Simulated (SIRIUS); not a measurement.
HfB: equation of state with PBEsol

HfB:

```xyz
2
Lattice="0.0000 2.3100 2.3100 2.3100 0.0000 2.3100 2.3100 2.3100 0.0000" Properties=species:S:1:pos:R:3 pbc="T T T"
Hf    2.3100    2.3100    2.3100
B     0.0000    0.0000    0.0000
```

- Program: SIRIUS 7.12.0
- Task: equation of state
- Functional: PBEsol
- Potentials or basis: PseudoDojo 0.4.1 PBEsol standard (scalar relativistic)
- Cutoff: 1054 eV
- Density cutoff: 4214 eV
- k mesh: 10 × 10 × 10
- Occupations: fermi-dirac, width 0.05 eV
- Spin: no spin polarisation

The equilibrium volume is 13.78 Å³/atom (rough: see the caveat) and the bulk modulus is 179 GPa (rough).

Energy against volume, from the lowest point:
| volume (Å³/atom) | energy (meV/atom) |
| --- | --- |
| 11.587 | 234.16 |
| 11.833 | 172.99 |
| 12.080 | 121.75 |
| 12.326 | 79.58 |
| 12.573 | 45.69 |
| 12.819 | 19.38 |
| 13.066 | 0.00 |

All runs of the series together: 2.6 min on 1 thread of Intel(R) Xeon(R) 6975P-C (Granite Rapids), on a shared host.

Caveat: the minimum lies near or beyond the end of the volumes run. Spin-orbit coupling is left out, which matters for the levels of Hf.
